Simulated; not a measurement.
# TePdSe (P3m1): equation of state

Aim: energy against volume of TePdSe in PBEsol, for its equilibrium volume and stiffness.

All numbers are computed with an electronic-structure code; they aren't measurements. Logs are shortened: lines on timing, memory, paths and dates and some standing lists are left out, and cuts for length are marked.

## Step 1: Starting point

Symmetry: P3m1, No. 156, trigonal system. The conventional cell has a = 3.927 Å, b = 3.927 Å, c = 5.029 Å, α = 90.00°, β = 90.00°, γ = 120.00°. Te (site symmetry 3m) is surrounded by 3 Pd at 2.66 Å. Around Pd (site symmetry 3m) lie 3 Se at 2.60 Å and 3 Te at 2.66 Å. Se (site symmetry 3m) has 3 Pd at 2.60 Å as nearest neighbours.

The cell comes from a database or a generator and needn't be the stable form of this composition.

## Step 2: Single point, PBEsol, 21.05 Å³/atom (volume scaled by 0.94)

input.yaml

```yaml
crystal:
  lattice:
    - [3.847268047, 0.0, 0.0]
    - [-1.9236340235, 3.3318318639, 0.0]
    - [0.0, 0.0, 4.9262349495]
  atoms:
    - { symbol: Te, position: [0.0, 0.0, 0.73054879] }
    - { symbol: Pd, position: [0.3333333333, 0.6666666667, 0.00891063] }
    - { symbol: Se, position: [0.6666666667, 0.3333333333, 0.26054058] }
hamiltonian:
  xc: pbesol
  pseudopotentials: { kind: paw }
kpoints:
  mp_grid: { grid: [8, 8, 5] }
scf:
  occupations: { method: fermi_dirac, width: 0.05 }
output:
  forces: true
  stress: true
  eigenvalues: true
  write_density: true
  write_potential: true
  elf: true
  volumetric_format: npy
```

Potentials or basis: built-in PAW.

The run is started by

```console
> dft run input.yaml --threads 2 --pin off --max-ram 5632MiB --backend cpu --events-out ev --progress --plain --runs-dir out
```

The program printed:

```text
Warning: RAYON_NUM_THREADS=2 ignored (pool sized by the plan → 2); use --threads N
Engine: dft, x86_64-unknown-linux-gnu
Pseudopotentials: kind: paw
Pseudopotential: Te, paw, valence charge 16, recommended cutoff 420 eV (normal), Te.paw
Pseudopotential: Pd, paw, valence charge 18, recommended cutoff 420 eV (normal), Pd.paw
Pseudopotential: Se, paw, valence charge 16, recommended cutoff 420 eV (normal), Se.paw
Functional definition: PBEsol
  exchange = pbesol_x
  correlation = pbesol_c
Crystal: 3 atoms, lattice volume = 63.147 Å³
Basis set: ecut = 420 eV, 1229 PW (Γ), exchange–correlation on 54×54×72 points (8 copies of the dense FFT grid, shifted against one another)
Bands: 30, of which v1, the nominal top of the filled ones, is band 25 counted from 1 (24 counted from 0)
Symmetry: 6 space group operations
Space group: P3m1 (ITA 156), of the structure as read, at distance tolerance 4.0e-5 Å
k-points: 40 of 320 (time reversal used)
Non-local potential: Te, projectors of the file, l = 0: 2, l = 1: 2, l = 2: 2, l = 3: 2
Non-local potential: Pd, projectors of the file, l = 0: 2, l = 1: 2, l = 2: 2, l = 3: 1
Non-local potential: Se, projectors of the file, l = 0: 2, l = 1: 2, l = 2: 3, l = 3: 1
PAW form: soft (Blöchl's): semilocal exchange-correlation on the pseudo side does not see the compensation charge
PAW frozen core: Te, regenerated for the run's functional, and the local potential with it (the file was generated under x = pbe(κ = 0.804, μ = 0.2195149727645171), c = pbe(β = 0.06672455060314922))
PAW frozen core: Pd, regenerated for the run's functional, and the local potential with it (the file was generated under x = pbe(κ = 0.804, μ = 0.2195149727645171), c = pbe(β = 0.06672455060314922))
PAW frozen core: Se, regenerated for the run's functional, and the local potential with it (the file was generated under x = pbe(κ = 0.804, μ = 0.2195149727645171), c = pbe(β = 0.06672455060314922))
PAW one-centre angular grid: Te, 590 points (default); XC on 64 Gauss nodes
PAW one-centre angular grid: Pd, 590 points (default); XC on 64 Gauss nodes
PAW one-centre angular grid: Se, 590 points (default); XC on 64 Gauss nodes
Initial density: superposition of atomic densities (neutral atoms: chi_scale 0, normalization atom), corrected by the library's trained network
Initial wavefunctions: pseudopotential atomic-orbital guess
Functional: x = pbesol(κ = 0.804, μ = 0.12345679012345678), c = pbesol(β = 0.046)
SCF iter   1: F=—  HF=-19233.417460 eV  |F-HF|=—  |Δ(HF+E_count)|=         —  Δρ=6.89e-3  dr2=3.61e-2  ethr=1.77e-3  ⟨swp⟩=6.2  Hψ=5113  notcnv=0
preconditioner: auto → LDOS  [metal: Δε(μ)=0.061 eV  Ē_g=9.536 eV  σ=0.050 eV  W_gap=0.29  n_scr=22 (ndim 8)  ℏωp=21.9 eV  f_vac=0.013  D(μ)=1.60/eV (n_scr^D=8)  β→1.0]
SCF iter   2: F=—  HF=-19233.413897 eV  |F-HF|=—  |Δ(HF+E_count)|=   3.56e-3  Δρ=3.74e-3  dr2=7.20e-3  ethr=7.23e-5  ⟨swp⟩=2.0  Hψ=2674  notcnv=0  defer=6
preconditioner: auto → Kerker (q_TF=auto, 2.624 Å⁻¹)  [metal: Δε(μ)=0.061 eV  Ē_g=9.566 eV  σ=0.050 eV  W_gap=0.29  n_scr=22 (ndim 8)  ℏωp=21.9 eV  f_vac=0.010  D(μ)=1.54/eV (n_scr^D=8)  β→0.5]
SCF iter   3: F=—  HF=-19233.411096 eV  |F-HF|=—  |Δ(HF+E_count)|=   2.80e-3  Δρ=7.93e-4  dr2=6.42e-4  ethr=1.44e-5  ⟨swp⟩=2.0  Hψ=2279  notcnv=0  defer=6
SCF iter   4: F=—  HF=-19233.411023 eV  |F-HF|=—  |Δ(HF+E_count)|=   7.28e-5  Δρ=2.56e-4  dr2=1.17e-4  ethr=1.28e-6  ⟨swp⟩=3.0  Hψ=2185  notcnv=0  defer=6
SCF iter   5: F=—  HF=-19233.411013 eV  |F-HF|=—  |Δ(HF+E_count)|=   1.00e-5  Δρ=1.28e-4  dr2=1.72e-5  ethr=2.35e-7  ⟨swp⟩=2.0  Hψ=2030  notcnv=0  defer=6
SCF iter   6: F=—  HF=-19233.411015 eV  |F-HF|=—  |Δ(HF+E_count)|=   1.79e-6  Δρ=3.53e-5  dr2=1.47e-6  ethr=3.45e-8  ⟨swp⟩=2.0  Hψ=1554  notcnv=0  defer=6
SCF iter   7: F=—  HF=-19233.411015 eV  |F-HF|=—  |Δ(HF+E_count)|=   1.70e-7  Δρ=1.32e-5  dr2=1.65e-7  ethr=2.95e-9  ⟨swp⟩=2.0  Hψ=1924  notcnv=0  defer=6
SCF iter   8: F=-19233.411015 eV  HF=-19233.411015 eV  |F-HF|=5.84e-9  |Δ(HF+E_count)|=   2.85e-8  Δρ=4.12e-6  dr2=2.12e-8  ethr=2.00e-10  ⟨swp⟩=9.1  Hψ=7837  notcnv=0
SCF 1 converged in 8 iterations: F = -19233.411015 eV  dr2 = 2.12e-8
SCF converged after 8 iterations
Free energy (F): -19233.411015 eV
Harris-Foulkes:  -19233.411015 eV  (|F-HF|=5.84e-9)
Internal energy: -19233.398107 eV  (E = F + TS)
E sigma→0 (E₀):  -19233.404561 eV
Entropy (-TS):   -0.012908 eV (-4.303 meV/atom)
Fermi energy:    13.519973 eV
--- Per-component energies (eV) ---
  E_band       = -777.073609
  E_kinetic    = 815.229287
  E_local      = -5667.116256  (includes V_loc(G=0)·N_el)
  E_nonlocal   = -680.846735
  E_hartree    = 2832.361737
  E_xc         = -396.145725
  E_vxc        = -415.814472  (∫ρ·V_xc dr)
  E_paw        = -10138.022604  (= ΣΔE_a)
  E_vpaw       = -493.246781  (= ΣTr[D̂ρ^β])
  E_aug_tail   = -0.000602  (compensation charges beyond the density's cutoff)
  E_ewald      = -6000.543000
  E_core_change = 1.685790  (= ΣΔE_core)
  E_smearing   = -0.012908  (= −TS)
  E_closure    = 0.000000  (closes the sum)
  Σ components = -19233.411015   (vs F -19233.411015, Δ=0.00e0)
--- Forces (eV/Å), atoms counted from 1 ---
  atom   1  Te    -0.00000000     0.00000000    -0.53809239
  atom   2  Pd     0.00000000    -0.00000000     0.23612635
  atom   3  Se     0.00000000    -0.00000000     0.30191707
  max |Σ_I F_I| component: 4.90e-5 eV/Å
--- Stress (GPa, compression-positive) ---
        4.113535       0.000000       0.000000
        0.000000       4.113535      -0.000000
        0.000000      -0.000000       2.216380
  P = ⅓ Tr σ = 3.4812 GPa (34.812 kbar)
--- Band table (eV; the first three rows and the last of 40) ---
  k-point 0: bands = ["-71.8495", "-37.6309", "-37.6309", "-37.5619", "-34.7724", "-34.7634", "-34.7634", "-34.7322", "-34.7322", "-23.9399", "-23.9389", "-23.9389", "-23.9238", "-23.9238", "-1.2758", "2.2714", "6.8683", "7.9273", "7.9273", "9.8363", "9.8363", "11.0742", "13.1103", "13.1103", "14.4739", "14.4739", "15.1112", "16.5991", "19.0984", "20.5453"]
  k-point 1: bands = ["-71.8495", "-37.6309", "-37.6309", "-37.5620", "-34.7724", "-34.7634", "-34.7634", "-34.7322", "-34.7322", "-23.9398", "-23.9389", "-23.9389", "-23.9238", "-23.9238", "-1.0944", "1.7361", "7.5671", "7.9635", "7.9635", "9.8219", "9.8219", "11.0845", "12.7856", "12.7856", "14.1495", "14.9189", "14.9189", "17.1170", "19.7156", "20.2784"]
  k-point 2: bands = ["-71.8495", "-37.6309", "-37.6309", "-37.5620", "-34.7724", "-34.7634", "-34.7634", "-34.7322", "-34.7322", "-23.9397", "-23.9389", "-23.9389", "-23.9238", "-23.9238", "-0.6465", "0.8456", "8.0243", "8.0243", "8.7970", "9.8022", "9.8022", "11.0866", "12.4119", "12.4119", "12.7473", "15.5436", "15.5436", "18.2341", "19.8468", "19.8468"]
  k-point 39: bands = ["-71.8492", "-37.6353", "-37.6340", "-37.5618", "-34.7724", "-34.7638", "-34.7630", "-34.7325", "-34.7322", "-23.9401", "-23.9392", "-23.9361", "-23.9214", "-23.9192", "0.2411", "1.9186", "7.2217", "7.5302", "8.6034", "9.2007", "9.5835", "9.9427", "10.1757", "10.8259", "11.1220", "15.1498", "15.9149", "19.8679", "20.7335", "21.4967"]
```

It took 6.3 s on 2 threads of Intel Xeon Platinum 8259CL at 2.50GHz (Skylake/Cascade Lake), shared host; peak memory 0.43 GiB.

What came out:

| Property | Result |
| --- | --- |
| Free energy | -19233.4110 eV |
| Pressure | 3.5 GPa |
| Largest force | 0.538 eV/Å |
| Band gap on the k mesh | none (metal or under the smearing width) |

Caveat: the PAW data sets come from PBE, with cores solved anew for the run's functional, which leaves a small shift of forces and pressure.

## Step 3: Single point, PBEsol, 21.50 Å³/atom (volume scaled by 0.96)

input.yaml, as its differences from that of step 2:

```diff
@@ -2,5 +2,5 @@
   lattice:
-    - [3.847268047, 0.0, 0.0]
-    - [-1.9236340235, 3.3318318639, 0.0]
-    - [0.0, 0.0, 4.9262349495]
+    - [3.8743623766, 0.0, 0.0]
+    - [-1.9371811883, 3.3552962416, 0.0]
+    - [0.0, 0.0, 4.960927888]
   atoms:
@@ -20,5 +20 @@
   eigenvalues: true
-  write_density: true
-  write_potential: true
-  elf: true
-  volumetric_format: npy
```

Potentials or basis: built-in PAW.

The run is started by

```console
> dft run input.yaml --threads 2 --pin off --max-ram 5632MiB --backend cpu --events-out ev --progress --plain --runs-dir out
```

Wall time 5.4 s (2 threads of Intel Xeon Platinum 8259CL at 2.50GHz (Skylake/Cascade Lake), shared host); peak memory 0.43 GiB.

It converged, with:

| Property | Result |
| --- | --- |
| Free energy | -19233.4298 eV |
| Pressure | 1.1 GPa |
| Largest force | 0.332 eV/Å |
| Band gap on the k mesh | none (metal or under the smearing width) |

Caveat: the PAW data sets come from PBE, with cores solved anew for the run's functional, which leaves a small shift of forces and pressure.

## Step 4: Single point, PBEsol, 21.94 Å³/atom (volume scaled by 0.98)

input.yaml, as its differences from that of step 3:

```diff
@@ -2,5 +2,5 @@
   lattice:
-    - [3.8743623766, 0.0, 0.0]
-    - [-1.9371811883, 3.3552962416, 0.0]
-    - [0.0, 0.0, 4.960927888]
+    - [3.9010829615, 0.0, 0.0]
+    - [-1.9505414808, 3.378436947, 0.0]
+    - [0.0, 0.0, 4.9951422649]
   atoms:
```

The run is started by

```console
> dft run input.yaml --threads 2 --pin off --max-ram 5632MiB --backend cpu --events-out ev --progress --plain --runs-dir out
```

It took 6.1 s on 2 threads of Intel Xeon Platinum 8259CL at 2.50GHz (Skylake/Cascade Lake), shared host; peak memory 0.43 GiB.

It converged, with:

```
Free energy            : -19233.4295 eV
Pressure               : -1.1 GPa
Largest force          : 0.145 eV/Å
Band gap on the k mesh : none (metal or under the smearing width)
```

Caveat: the PAW data sets come from PBE, with cores solved anew for the run's functional, which leaves a small shift of forces and pressure.

## Step 5: Single point, PBEsol, 22.39 Å³/atom

input.yaml, as its differences from that of step 4:

```diff
@@ -2,5 +2,5 @@
   lattice:
-    - [3.9010829615, 0.0, 0.0]
-    - [-1.9505414808, 3.378436947, 0.0]
-    - [0.0, 0.0, 4.9951422649]
+    - [3.9274424298, 0.0, 0.0]
+    - [-1.9637212149, 3.4012649161, 0.0]
+    - [0.0, 0.0, 5.02889425]
   atoms:
```

The run is started by

```console
> dft run input.yaml --threads 2 --pin off --max-ram 5632MiB --backend cpu --events-out ev --progress --plain --runs-dir out
```

Run time: 5.5 s. Hardware: 2 threads of Intel Xeon Platinum 8259CL at 2.50GHz (Skylake/Cascade Lake), shared host; peak memory 0.43 GiB.

It converged, with:

```
Free energy            : -19233.4122 eV
Pressure               : -3.0 GPa
Largest force          : 0.122 eV/Å
Band gap on the k mesh : none (metal or under the smearing width)
```

Caveat: the PAW data sets come from PBE, with cores solved anew for the run's functional, which leaves a small shift of forces and pressure.

## Step 6: Single point, PBEsol, 22.84 Å³/atom (volume scaled by 1.02)

input.yaml, as its differences from that of step 5:

```diff
@@ -2,5 +2,5 @@
   lattice:
-    - [3.9274424298, 0.0, 0.0]
-    - [-1.9637212149, 3.4012649161, 0.0]
-    - [0.0, 0.0, 5.02889425]
+    - [3.9534527403, 0.0, 0.0]
+    - [-1.9767263702, 3.4237905058, 0.0]
+    - [0.0, 0.0, 5.062199156]
   atoms:
```

Potentials or basis: built-in PAW.

The run is started by

```console
> dft run input.yaml --threads 2 --pin off --max-ram 5632MiB --backend cpu --events-out ev --progress --plain --runs-dir out
```

Run time: 6.9 s. Hardware: 2 threads of Intel Xeon Platinum 8259CL at 2.50GHz (Skylake/Cascade Lake), shared host; peak memory 0.44 GiB.

Results (log left out):

```
Free energy            : -19233.3800 eV
Pressure               : -4.7 GPa
Largest force          : 0.238 eV/Å
Band gap on the k mesh : none (metal or under the smearing width)
```

Caveat: the PAW data sets come from PBE, with cores solved anew for the run's functional, which leaves a small shift of forces and pressure.

## Step 7: Single point, PBEsol, 23.29 Å³/atom (volume scaled by 1.04)

input.yaml, as its differences from that of step 6:

```diff
@@ -2,5 +2,5 @@
   lattice:
-    - [3.9534527403, 0.0, 0.0]
-    - [-1.9767263702, 3.4237905058, 0.0]
-    - [0.0, 0.0, 5.062199156]
+    - [3.9791252307, 0.0, 0.0]
+    - [-1.9895626154, 3.4460235346, 0.0]
+    - [0.0, 0.0, 5.0950715002]
   atoms:
```

The run is started by

```console
> dft run input.yaml --threads 2 --pin off --max-ram 5632MiB --backend cpu --events-out ev --progress --plain --runs-dir out
```

It took 6.2 s on 2 threads of Intel Xeon Platinum 8259CL at 2.50GHz (Skylake/Cascade Lake), shared host; peak memory 0.43 GiB.

Results (log left out):

* Free energy: -19233.3345 eV
* Pressure: -6.2 GPa
* Largest force: 0.344 eV/Å
* Band gap on the k mesh: none (metal or under the smearing width)

Caveat: the PAW data sets come from PBE, with cores solved anew for the run's functional, which leaves a small shift of forces and pressure.

## Step 8: Single point, PBEsol, 23.74 Å³/atom (volume scaled by 1.06)

input.yaml, as its differences from that of step 7:

```diff
@@ -2,5 +2,5 @@
   lattice:
-    - [3.9791252307, 0.0, 0.0]
-    - [-1.9895626154, 3.4460235346, 0.0]
-    - [0.0, 0.0, 5.0950715002]
+    - [4.0044706607, 0.0, 0.0]
+    - [-2.0022353304, 3.4679733209, 0.0]
+    - [0.0, 0.0, 5.1275250599]
   atoms:
```

The run is started by

```console
> dft run input.yaml --threads 2 --pin off --max-ram 5632MiB --backend cpu --events-out ev --progress --plain --runs-dir out
```

It took 5 s on 2 threads of Intel Xeon Platinum 8259CL at 2.50GHz (Skylake/Cascade Lake), shared host; peak memory 0.43 GiB.

Results (log left out):

| Quantity | Value |
| --- | --- |
| Free energy | -19233.2773 eV |
| Pressure | -7.5 GPa |
| Largest force | 0.449 eV/Å |
| Band gap on the k mesh | none (metal or under the smearing width) |

Caveat: the PAW data sets come from PBE, with cores solved anew for the run's functional, which leaves a small shift of forces and pressure.

## Step 9: Equation of state, PBEsol

Potentials or basis: built-in PAW.

No new run: the results of the series are fitted here.

What came out:

* Equilibrium volume: 21.71 Å³/atom
* Bulk modulus at fixed shape and positions: 104 GPa
* Pressure derivative of the bulk modulus: 5.0

Energy against volume, from the lowest point:
| volume (Å³/atom) | energy (meV/atom) |
| --- | --- |
| 21.049 | 6.27 |
| 21.497 | 0.00 |
| 21.945 | 0.11 |
| 22.392 | 5.87 |
| 22.840 | 16.62 |
| 23.288 | 31.79 |
| 23.736 | 50.85 |

Caveat: the cell was scaled at fixed shape and fractional positions, which overstates the stiffness of a crystal with free parameters, most of all of layers and chains.
